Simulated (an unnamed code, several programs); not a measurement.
CsMgF3 (Pm-3m) from a database structure, relaxed with r2SCAN in the unnamed code (plane waves, PAW): space group Pm-3m (No. 221), cubic; conventional cell a = 4.193 Å, 14.75 Å³ an atom. Cs is surrounded by 12 F at 2.97 Å; Mg is surrounded by 6 F at 2.10 Å; F is surrounded by 2 Mg at 2.10 Å and 4 Cs at 2.97 Å. The cell was then scaled with its shape and fractional coordinates held. The values are computed, spin-unpolarised, and not measurements.

```
V (Å³/atom)  E (meV/atom)
     13.861         13.73
     14.745          0.00
     15.188          2.76
     15.630         10.64
```

Q: Pass a cubic E = c₀ + c₁u + c₂u² + c₃u³, with u = V − 14.856 Å³, through these points.

A: c₀ = 0.16, c₁ = +3.084, c₂ = 14.958, c₃ = -1.8623 (meV and Å³).

Q: Where is the minimum, and what bulk modulus follows?

A: dE/du = 0 at u = -0.101, so V₀ = 14.75 Å³. B = V₀ d²E/dV² = 14.75 × (2c₂ + 6c₃u) = 14.75 × 31.046 = 458 meV/Å³, and 1 meV/Å³ is 0.16022 GPa: 73 GPa. A third-order Birch-Murnaghan fit to all five points gives 14.75 Å³ and 73 GPa.

Q: Predict the energy and the pressure at the withheld volume, 14.303 Å³.

A: With u = -0.553: E ≈ 3.34 meV and P = −dE/dV ≈ +2.43 GPa. The run gives 3.26 meV and, from its stress, +2.41 GPa.

Timing: 5 of the runs behind this (r2SCAN single point; inputs of 5 atoms) took 2.2 to 2.5 s of wall time each (median 2.5 s), on 2 threads of Arm Neoverse V2. Launch command: `dft run input.yaml --threads 2 --pin off --max-ram 3686MiB --backend cpu --events-out ev --progress --plain --runs-dir out`. The hosts were shared, and the unnamed code was a development build.
